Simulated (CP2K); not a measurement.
Runs of CP2K 2026.2 on TiTeS. Symmetry: P3m1, No. 156, trigonal system. The conventional cell has a = 3.604 Å, b = 3.604 Å, c = 6.526 Å, α = 90.00°, β = 90.00°, γ = 120.00°. Around Te (site symmetry 3m) lie 3 Ti at 2.80 Å. Ti (site symmetry 3m) has 3 S at 2.41 Å as nearest neighbours. S (site symmetry 3m) is surrounded by 3 Ti at 2.41 Å. The cell comes from a database or a generator and needn't be the stable form of this composition.

| level | potentials or basis | smearing | EPS_DEFAULT | points a segment of the path (NPOINTS) | bands added on the path | CUTOFF of the grids | gap on the mesh (eV) | pressure (GPa) | largest force (eV/Å) |
| --- | --- | --- | --- | --- | --- | --- | --- | --- | --- |
| TASK | POTENTIAL_UZH Te GTH-SCAN-q6, Ti GTH-SCAN-q12, S GTH-SCAN-q6; TZVP-MOLOPT-SCAN-GTH basis | fermi-dirac 0.05 eV | 1.0E-9 | 6 | 6 | 675 Ry | none | 5.6 | (a) |
| LDA | GTH_POTENTIALS Te GTH-PADE-q6, Ti GTH-PADE-q12, S GTH-PADE-q6; TZVP-MOLOPT-PBE-GTH basis | fermi-dirac 0.0259 eV | 1.0E-10 | 8 | 4 | 450 Ry | none | (b) | 0.32 |
| r2SCAN | POTENTIAL_UZH Te GTH-SCAN-q6, Ti GTH-SCAN-q12, S GTH-SCAN-q6; TZVP-MOLOPT-SCAN-GTH basis | fermi-dirac 0.05 eV | 1.0E-9 | 6 | 2 | 675 Ry | none | 0.1 | 0.05 |
| SCAN | POTENTIAL_UZH Te GTH-SCAN-q6, Ti GTH-SCAN-q12, S GTH-SCAN-q6; TZVP-MOLOPT-SCAN-GTH basis | fermi-dirac 0.05 eV | 1.0E-9 | 8 | 4 | 675 Ry | none | 0.0 | - |

Alike in all rows: task band structure; no spin polarisation; cell as given; k mesh 9 × 9 × 4.

**Question.** Estimate the missing entries.

**Answer.** (a) 0.34; (b) -4.3.

Caveats: the basis of atomic orbitals isn't converged, which shifts pressures, moduli and gaps; the potentials were made for another functional, which shifts forces and pressure (some runs); the forces don't sum to zero, a sign of grid noise (some runs).

A k mesh can miss the band edges, and the runs leave out spin-orbit coupling on Te.

A gap of «none» marks a metal or a gap under the smearing width.

Not every run made on this cell is shown here.

Wall time of the runs with 3 atoms in the input: LDA band structure, 37 s; r2SCAN band structure, 1.8 min; SCAN band structure, 2.4 min; TASK band structure, 2.4 min. They ran on one thread of Intel Xeon 6975P-C (Granite Rapids) or Intel Xeon Platinum 8488C (Sapphire Rapids). Launch command: `OMP_NUM_THREADS=1 cp2k.psmp -i tites_bands.inp -o tites_bands.out`. The times give a sense of scale, and aren't a controlled comparison. The hosts were shared, so the times are rough.
